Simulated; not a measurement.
# N: ab initio molecular dynamics, part 2 of 2

The task, for N: run short molecular dynamics at set temperatures.

DFT PBE+D3(BJ), scalar-relativistic, plane waves, PAW.

## Step 7: A check of the last frame with more k-points

The input, input.yaml:

```yaml
crystal:
  lattice:
    - [4.1901886401, 4.1901886401, -5.4848298423]
    - [-4.1901886401, 4.1901886401, 5.4848298423]
    - [4.1901886401, -4.1901886401, 5.4848298423]
  atoms:
    - { symbol: "N", position: [0.8973588662, 0.4285302914, 0.4485596696] }
    - { symbol: "N", position: [0.9057528101, 0.0337101744, 0.0760098416] }
    - { symbol: "N", position: [0.5346345161, 0.905524814, 0.5457402691] }
    - { symbol: "N", position: [0.6361578124, 0.6401951827, 0.130646911] }
    - { symbol: "N", position: [0.5190233651, 0.5109642536, 0.5373502775] }
    - { symbol: "N", position: [0.4045657109, 0.9441982289, 0.0799270791] }
    - { symbol: "N", position: [0.9022422986, 0.0219776328, 0.5167514663] }
    - { symbol: "N", position: [0.0492904442, 0.4713552173, 0.9857721426] }
    - { symbol: "N", position: [0.9908272555, 0.0673293568, 0.9925577477] }
    - { symbol: "N", position: [0.9958519814, 0.4224061365, 0.3865642293] }
    - { symbol: "N", position: [0.7243119511, 0.6437066591, 0.0484613056] }
    - { symbol: "N", position: [0.5937497945, 0.0651596161, 0.5749732585] }
    - { symbol: "N", position: [0.4714896196, 0.5533671904, 0.4112058289] }
    - { symbol: "N", position: [0.535635202, 0.9770382227, 0.0460214906] }
    - { symbol: "N", position: [0.0579875775, 0.0237193862, 0.5744791121] }
    - { symbol: "N", position: [0.9915430972, 0.479060714, 0.8267923236] }
basis:
  ecutwfc: 420
kpoints:
  mp_grid: { grid: [4, 4, 4] }
hamiltonian:
  xc: pbe
  dispersion: d3bj
scf:
  occupations: { method: fermi_dirac, width: 0.1896 }
output:
  forces: true
  stress: true
  eigenvalues: true
  populations: true
```

Command:

```
> dft run input.yaml --threads 4 --pin off --max-ram 5120MiB --backend cpu --events-out ev --progress --plain --runs-dir out
```

Standard output:

```text
Warning: RAYON_NUM_THREADS=4 ignored (pool sized by the plan → 4); use --threads N
band count auto-derived: 59, from the close of a first SCF at 56 (N_el = 80.0; filled up to band 40; 56 by the electrons, moments and atoms)
Engine: dft, aarch64-unknown-linux-gnu
Pseudopotentials: kind: paw
Pseudopotential: N, paw, valence charge 5, recommended cutoff 420 eV (normal), N.paw
Functional definition: PBE
  parameter kappa = 0.804
  parameter beta = 0.06672455060314922
  exchange = pbe_x(kappa = kappa, mu = beta*pi^2/3)
  correlation = pbe_c(beta = beta)
Crystal: 16 atoms, lattice volume = 385.204 Å³
Basis set: ecut = 420 eV, 7491 PW (Γ), exchange–correlation on 108×108×108 points (8 copies of the dense FFT grid, shifted against one another)
Bands: 56, of which v1, the nominal top of the filled ones, is band 40 counted from 1 (39 counted from 0)
Symmetry: 1 space group operations
Space group: P1 (ITA 1), of the structure as read, at distance tolerance 7.3e-5 Å
k-points: 36 of 64 (time reversal used)
Non-local potential: N, projectors of the file, l = 0: 2, l = 1: 2, l = 2: 1
PAW form: soft (Blöchl's): semilocal exchange-correlation on the pseudo side does not see the compensation charge
PAW one-centre angular grid: N, 110 points (default); XC on 64 Gauss nodes
Initial density: superposition of atomic densities (neutral atoms: chi_scale 0, normalization atom), corrected by the library's trained network
Initial wavefunctions: pseudopotential atomic-orbital guess
Functional: x = pbe(κ = 0.804, μ = 0.2195149727645171), c = pbe(β = 0.06672455060314922)
SCF iter   1: F=—  HF=-6143.498106 eV  |F-HF|=—  |Δ(HF+E_count)|=         —  Δρ=3.94e-3  dr2=5.73e-2  ethr=1.77e-3  ⟨swp⟩=5.4  Hψ=7606  notcnv=0
preconditioner: auto → Resta (q_TF=auto, 2.100 Å⁻¹)  ε∞=2.8  [insulator: Δε(μ)=6.569 eV  Ē_g=12.656 eV  σ=0.190 eV  W_gap=1.00  n_scr=58 (ndim 8)  ℏωp=16.9 eV  f_vac=0.342  D(μ)=0.00/eV (n_scr^D=0)  ε∞_Penn≈2.8  vacuum switching on, ρ_ref=1.2e-2 e/Å³]
SCF iter   2: F=—  HF=-6143.552813 eV  |F-HF|=—  |Δ(HF+E_count)|=   5.47e-2  Δρ=2.00e-3  dr2=1.46e-2  ethr=7.17e-5  ⟨swp⟩=2.0  Hψ=3193  notcnv=0
SCF iter   3: F=—  HF=-6143.560065 eV  |F-HF|=—  |Δ(HF+E_count)|=   7.25e-3  Δρ=1.58e-3  dr2=1.01e-2  ethr=1.83e-5  ⟨swp⟩=2.0  Hψ=3456  notcnv=0
SCF iter   4: F=—  HF=-6143.558545 eV  |F-HF|=—  |Δ(HF+E_count)|=   1.52e-3  Δρ=4.17e-4  dr2=5.18e-4  ethr=1.27e-5  ⟨swp⟩=2.2  Hψ=3344  notcnv=0
SCF iter   5: F=—  HF=-6143.558599 eV  |F-HF|=—  |Δ(HF+E_count)|=   5.42e-5  Δρ=2.95e-4  dr2=3.46e-4  ethr=6.48e-7  ⟨swp⟩=2.0  Hψ=3456  notcnv=0
SCF iter   6: F=—  HF=-6143.558529 eV  |F-HF|=—  |Δ(HF+E_count)|=   7.00e-5  Δρ=4.88e-5  dr2=6.49e-6  ethr=4.33e-7  ⟨swp⟩=2.0  Hψ=3449  notcnv=0
SCF iter   7: F=—  HF=-6143.558426 eV  |F-HF|=—  |Δ(HF+E_count)|=   1.03e-4  Δρ=3.00e-5  dr2=3.09e-6  ethr=8.12e-9  ⟨swp⟩=2.0  Hψ=3204  notcnv=0
SCF iter   8: F=—  HF=-6143.558426 eV  |F-HF|=—  |Δ(HF+E_count)|=   1.29e-8  Δρ=1.22e-5  dr2=5.30e-7  ethr=3.87e-9  ⟨swp⟩=2.0  Hψ=3348  notcnv=0
SCF iter   9: F=-6143.558426 eV  HF=-6143.558426 eV  |F-HF|=2.96e-9  |Δ(HF+E_count)|=   8.04e-9  Δρ=2.54e-6  dr2=2.51e-8  ethr=1.25e-10  ⟨swp⟩=3.0  Hψ=7315  notcnv=0
SCF 1, on 56 bands, converged in 9 iterations: F = -6143.558426 eV; the run's SCF on all bands comes behind
The result of the SCF on 56 bands, without a stress, told ahead of the SCF on all bands, whose result is the run's:
SCF converged after 9 iterations
Free energy (F): -6143.558426 eV
Harris-Foulkes:  -6143.558426 eV  (|F-HF|=2.96e-9)
Internal energy: -6143.558425 eV  (E = F + TS)
E sigma→0 (E₀):  -6143.558425 eV
Entropy (-TS):   -0.000001 eV (-0.000 meV/atom)
Fermi energy:    -2.125892 eV
--- Per-component energies (eV) ---
  E_band       = -855.155100
  E_kinetic    = 1995.891788
  E_local      = -6402.145109  (includes V_loc(G=0)·N_el)
  E_nonlocal   = 763.590961
  E_hartree    = 2128.105469
  E_xc         = -920.792226
  E_vxc        = -1164.675672  (∫ρ·V_xc dr)
  E_paw        = -2033.684501  (= ΣΔE_a)
  E_vpaw       = -304.025195  (= ΣTr[D̂ρ^β])
  E_aug_tail   = 0.001385  (compensation charges beyond the density's cutoff)
  E_ewald      = -1673.690374
  E_disp       = -0.835818  (pairwise vdW)
  E_smearing   = -0.000001  (= −TS)
  E_closure    = 0.000000  (closes the sum)
  Σ components = -6143.558426   (vs F -6143.558426, Δ=0.00e0)
--- Forces (eV/Å), atoms counted from 1 ---
  atom   1  N      0.31728431     2.38347170    -3.35504169
  atom   2  N     -0.17903832     3.33367473    -2.64450843
  atom   3  N     -0.39873299     0.54096031     1.01504328
  atom   4  N      0.03595568     4.60261859    -5.99308085
  atom   5  N      6.48936896    -3.66507804     1.36603608
  atom   6  N      0.93687995     2.90851980    -2.47881877
  atom   7  N      1.44666254     0.87824530    -1.00535277
  atom   8  N     -5.71384224     2.74956519    -3.05046622
  atom   9  N      0.44638551    -2.85657832     2.48560110
  atom  10  N     -0.55951916    -2.22075585     3.20322353
  atom  11  N      0.00944224    -4.85311959     5.74793323
  atom  12  N      0.03479440    -0.75844502    -0.44300185
  atom  13  N     -6.29606074     3.42909114    -1.68671167
  atom  14  N     -1.27314747    -3.10584426     2.71332237
  atom  15  N     -1.21801493    -0.60518451     0.76956865
  atom  16  N      5.92162414    -2.76117781     3.35631029
  max |Σ_I F_I| component: 5.63e-5 eV/Å
--- Band table (eV; the first three rows and the last of 36) ---
  k-point 0: bands = ["-24.4060", "-23.9068", "-23.8285", "-23.5564", "-23.4936", "-23.4822", "-23.0198", "-22.9149", "-10.0152", "-9.9868", "-9.9130", "-9.6498", "-9.4530", "-9.3533", "-9.2894", "-8.7029", "-7.7299", "-7.6588", "-7.5574", "-7.5241", "-7.4351", "-7.4152", "-7.3534", "-7.2557", "-7.1744", "-7.0945", "-7.0251", "-7.0055", "-6.8726", "-6.8377", "-6.7731", "-6.7062", "-6.6458", "-6.2017", "-6.0884", "-5.9923", "-5.8541", "-5.5331", "-5.4490", "-5.4264", "1.1290", "1.2227", "1.4145", "1.4956", "1.5658", "1.6028", "1.8035", "1.9196", "1.9849", "2.0532", "2.0827", "2.1524", "2.3709", "2.5165", "3.0924", "3.1706"]
  k-point 1: bands = ["-24.4060", "-23.9065", "-23.8286", "-23.5565", "-23.4936", "-23.4825", "-23.0199", "-22.9150", "-10.0131", "-9.9372", "-9.9052", "-9.6506", "-9.4597", "-9.3819", "-9.3175", "-8.7210", "-7.7271", "-7.6518", "-7.5725", "-7.5221", "-7.4399", "-7.4262", "-7.3776", "-7.2374", "-7.1570", "-7.1114", "-7.0669", "-7.0078", "-6.8942", "-6.8343", "-6.7833", "-6.6822", "-6.5158", "-6.2071", "-6.0845", "-5.9568", "-5.8538", "-5.5538", "-5.5235", "-5.4039", "1.1515", "1.2669", "1.4210", "1.5092", "1.5988", "1.6292", "1.7920", "1.8873", "1.9717", "2.0218", "2.0983", "2.1384", "2.2961", "2.5225", "3.0723", "3.1832"]
  k-point 2: bands = ["-24.4060", "-23.9063", "-23.8287", "-23.5565", "-23.4934", "-23.4827", "-23.0199", "-22.9150", "-10.0077", "-9.9111", "-9.8594", "-9.6534", "-9.5014", "-9.4182", "-9.3168", "-8.7394", "-7.7255", "-7.6389", "-7.5896", "-7.5338", "-7.4430", "-7.4304", "-7.3860", "-7.2036", "-7.1668", "-7.1418", "-7.0852", "-7.0064", "-6.9086", "-6.8399", "-6.7837", "-6.6713", "-6.3387", "-6.2692", "-6.0545", "-5.9202", "-5.8702", "-5.6241", "-5.5289", "-5.4085", "1.1718", "1.3169", "1.4425", "1.5129", "1.6353", "1.6772", "1.7602", "1.8378", "1.9730", "2.0163", "2.0958", "2.1209", "2.2106", "2.5274", "3.0619", "3.1853"]
  k-point 35: bands = ["-24.4059", "-23.9058", "-23.8293", "-23.5553", "-23.4946", "-23.4830", "-23.0198", "-22.9151", "-9.9758", "-9.9070", "-9.8548", "-9.6324", "-9.4932", "-9.4100", "-9.3828", "-8.7524", "-7.7317", "-7.6405", "-7.6063", "-7.5515", "-7.4630", "-7.4225", "-7.4061", "-7.2626", "-7.2071", "-7.1385", "-7.0684", "-7.0101", "-6.8499", "-6.8132", "-6.7924", "-6.6992", "-6.2317", "-6.1613", "-6.0817", "-5.9072", "-5.8561", "-5.6785", "-5.5839", "-5.3927", "1.1591", "1.2960", "1.4086", "1.5409", "1.6138", "1.6816", "1.8099", "1.8880", "2.0075", "2.0219", "2.0855", "2.1029", "2.2423", "2.4294", "3.0681", "3.1431"]
Bands: 59, of which v1, the nominal top of the filled ones, is band 40 counted from 1 (39 counted from 0)
Initial density: handed on by an earlier stage of this run
iter 1 solved again at ethr=5.65e-8 eV; its pass at ethr=3.10e-3 eV (dr2=4.52e-5 eV) is discarded
SCF iter   1: F=—  HF=-6143.558426 eV  |F-HF|=—  |Δ(HF+E_count)|=         —  Δρ=2.57e-6  dr2=2.53e-8  ethr=5.65e-8  ⟨swp⟩=3.0  Hψ=14907  notcnv=0
preconditioner: auto → Resta (q_TF=auto, 2.100 Å⁻¹)  ε∞=2.6  [insulator: Δε(μ)=6.491 eV  Ē_g=13.181 eV  σ=0.190 eV  W_gap=1.00  n_scr=58 (ndim 8)  ℏωp=16.9 eV  f_vac=0.326  D(μ)=0.00/eV (n_scr^D=0)  ε∞_Penn≈2.6]
SCF iter   2: F=-6143.558426 eV  HF=-6143.558426 eV  |F-HF|=2.08e-9  |Δ(HF+E_count)|=   3.59e-8  Δρ=1.59e-6  dr2=1.08e-8  ethr=3.16e-11  ⟨swp⟩=8.8  Hψ=7488  notcnv=0
SCF 2 converged in 2 iterations: F = -6143.558426 eV  dr2 = 1.08e-8
SCF converged after 11 iterations (9 of them on 56 bands)
Free energy (F): -6143.558426 eV
Harris-Foulkes:  -6143.558426 eV  (|F-HF|=2.08e-9)
Internal energy: -6143.558425 eV  (E = F + TS)
E sigma→0 (E₀):  -6143.558425 eV
Entropy (-TS):   -0.000001 eV (-0.000 meV/atom)
Fermi energy:    -2.125880 eV
--- Per-component energies (eV) ---
  E_band       = -855.153647
  E_kinetic    = 1995.891034
  E_local      = -6402.143471  (includes V_loc(G=0)·N_el)
  E_nonlocal   = 763.590547
  E_hartree    = 2128.104700
  E_xc         = -920.792066
  E_vxc        = -1164.675470  (∫ρ·V_xc dr)
  E_paw        = -2033.684360  (= ΣΔE_a)
  E_vpaw       = -304.025092  (= ΣTr[D̂ρ^β])
  E_aug_tail   = 0.001385  (compensation charges beyond the density's cutoff)
  E_ewald      = -1673.690374
  E_disp       = -0.835818  (pairwise vdW)
  E_smearing   = -0.000001  (= −TS)
  E_closure    = 0.000000  (closes the sum)
  Σ components = -6143.558426   (vs F -6143.558426, Δ=0.00e0)
--- Forces (eV/Å), atoms counted from 1 ---
  atom   1  N      0.31727945     2.38345689    -3.35501854
  atom   2  N     -0.17903622     3.33364640    -2.64448517
  atom   3  N     -0.39872037     0.54092373     1.01500816
  atom   4  N      0.03595321     4.60260598    -5.99305604
  atom   5  N      6.48936427    -3.66507273     1.36604149
  atom   6  N      0.93687800     2.90851064    -2.47881595
  atom   7  N      1.44661039     0.87822363    -1.00532673
  atom   8  N     -5.71383806     2.74956236    -3.05046584
  atom   9  N      0.44638406    -2.85657890     2.48559710
  atom  10  N     -0.55950727    -2.22073236     3.20318993
  atom  11  N      0.00943991    -4.85310042     5.74791207
  atom  12  N      0.03479679    -0.75845176    -0.44300355
  atom  13  N     -6.29614403     3.42913531    -1.68672856
  atom  14  N     -1.27312754    -3.10579086     2.71327475
  atom  15  N     -1.21795889    -0.60516139     0.76953797
  atom  16  N      5.92161453    -2.76117144     3.35630756
  max |Σ_I F_I| component: 3.14e-5 eV/Å
--- Stress (GPa, compression-positive) ---
        0.125682      -0.774421      -0.069924
       -0.774421      -3.013174       4.595684
       -0.069923       4.595684      -4.792716
  P = ⅓ Tr σ = -2.5601 GPa (-25.601 kbar)
--- Band table (eV; the first three rows and the last of 36) ---
  k-point 0: bands = ["-24.4060", "-23.9067", "-23.8285", "-23.5564", "-23.4936", "-23.4822", "-23.0198", "-22.9149", "-10.0152", "-9.9868", "-9.9130", "-9.6498", "-9.4530", "-9.3533", "-9.2894", "-8.7029", "-7.7299", "-7.6587", "-7.5573", "-7.5241", "-7.4351", "-7.4152", "-7.3534", "-7.2557", "-7.1744", "-7.0944", "-7.0251", "-7.0055", "-6.8726", "-6.8377", "-6.7731", "-6.7062", "-6.6458", "-6.2017", "-6.0884", "-5.9923", "-5.8541", "-5.5331", "-5.4490", "-5.4263", "1.1291", "1.2228", "1.4145", "1.4956", "1.5659", "1.6028", "1.8035", "1.9196", "1.9849", "2.0532", "2.0827", "2.1525", "2.3709", "2.5165", "3.0924", "3.1706", "4.3646", "5.9130", "6.0729"]
  k-point 1: bands = ["-24.4060", "-23.9065", "-23.8286", "-23.5565", "-23.4935", "-23.4825", "-23.0199", "-22.9150", "-10.0131", "-9.9372", "-9.9052", "-9.6506", "-9.4597", "-9.3818", "-9.3175", "-8.7210", "-7.7270", "-7.6518", "-7.5725", "-7.5221", "-7.4399", "-7.4262", "-7.3776", "-7.2374", "-7.1570", "-7.1114", "-7.0669", "-7.0078", "-6.8942", "-6.8343", "-6.7833", "-6.6822", "-6.5158", "-6.2071", "-6.0845", "-5.9568", "-5.8538", "-5.5537", "-5.5235", "-5.4039", "1.1515", "1.2669", "1.4210", "1.5092", "1.5988", "1.6292", "1.7921", "1.8873", "1.9717", "2.0218", "2.0983", "2.1384", "2.2961", "2.5225", "3.0724", "3.1833", "4.4893", "5.5892", "6.0978"]
  k-point 2: bands = ["-24.4059", "-23.9062", "-23.8286", "-23.5565", "-23.4934", "-23.4827", "-23.0199", "-22.9150", "-10.0077", "-9.9111", "-9.8593", "-9.6534", "-9.5014", "-9.4182", "-9.3168", "-8.7394", "-7.7254", "-7.6389", "-7.5896", "-7.5338", "-7.4430", "-7.4304", "-7.3859", "-7.2035", "-7.1668", "-7.1418", "-7.0852", "-7.0064", "-6.9086", "-6.8399", "-6.7837", "-6.6713", "-6.3387", "-6.2692", "-6.0545", "-5.9202", "-5.8702", "-5.6241", "-5.5289", "-5.4085", "1.1718", "1.3169", "1.4425", "1.5129", "1.6353", "1.6772", "1.7602", "1.8378", "1.9730", "2.0163", "2.0958", "2.1209", "2.2106", "2.5274", "3.0620", "3.1853", "4.7321", "5.1753", "6.1101"]
  k-point 35: bands = ["-24.4059", "-23.9057", "-23.8293", "-23.5552", "-23.4946", "-23.4830", "-23.0198", "-22.9151", "-9.9758", "-9.9070", "-9.8548", "-9.6324", "-9.4932", "-9.4100", "-9.3828", "-8.7524", "-7.7317", "-7.6405", "-7.6063", "-7.5515", "-7.4630", "-7.4225", "-7.4061", "-7.2626", "-7.2071", "-7.1385", "-7.0684", "-7.0100", "-6.8499", "-6.8132", "-6.7924", "-6.6991", "-6.2317", "-6.1613", "-6.0816", "-5.9072", "-5.8561", "-5.6785", "-5.5839", "-5.3927", "1.1591", "1.2960", "1.4086", "1.5409", "1.6138", "1.6817", "1.8099", "1.8880", "2.0075", "2.0219", "2.0855", "2.1029", "2.2423", "2.4295", "3.0681", "3.1431", "5.0245", "5.0539", "5.6437"]
--- Löwdin populations: 16 sites ---
  site symbol       q [e]
     0      N      4.9133
     1      N      4.9162
     2      N      4.9138
     3      N      4.9272
     4      N      4.9093
     5      N      4.9179
     6      N      4.9219
     7      N      4.9230
     8      N      4.9268
     9      N      4.9251
    10      N      4.9229
    11      N      4.9091
    12      N      4.8952
    13      N      4.9163
    14      N      4.9099
    15      N      4.9203
  spilling = 0.016647 (of n_electrons = 80.000000)
```

Wall time 64 s (4 threads of Arm Neoverse N1, shared host).

The SCF converged, but the job hit its time limit in the analysis after it, so its record is incomplete and it isn't used below.

## Step 8: Results

The summary covers parts 1 to 2.

```
                                                 quantity                 value
               mean temperature, second half (2200 K run)  1799 K, spread 204 K
                  mean pressure, second half (2200 K run)               2.4 GPa
mean potential energy above the perfect cell (2200 K run)          119 meV/atom
       mean square move, first to last frame (2200 K run)             N 0.90 Å²
```

In words: Over the second half of the 2200 K run the temperature averages 1799 K, with a standard deviation of 204 K. Runs this short are not equilibrated, so the means are rough.
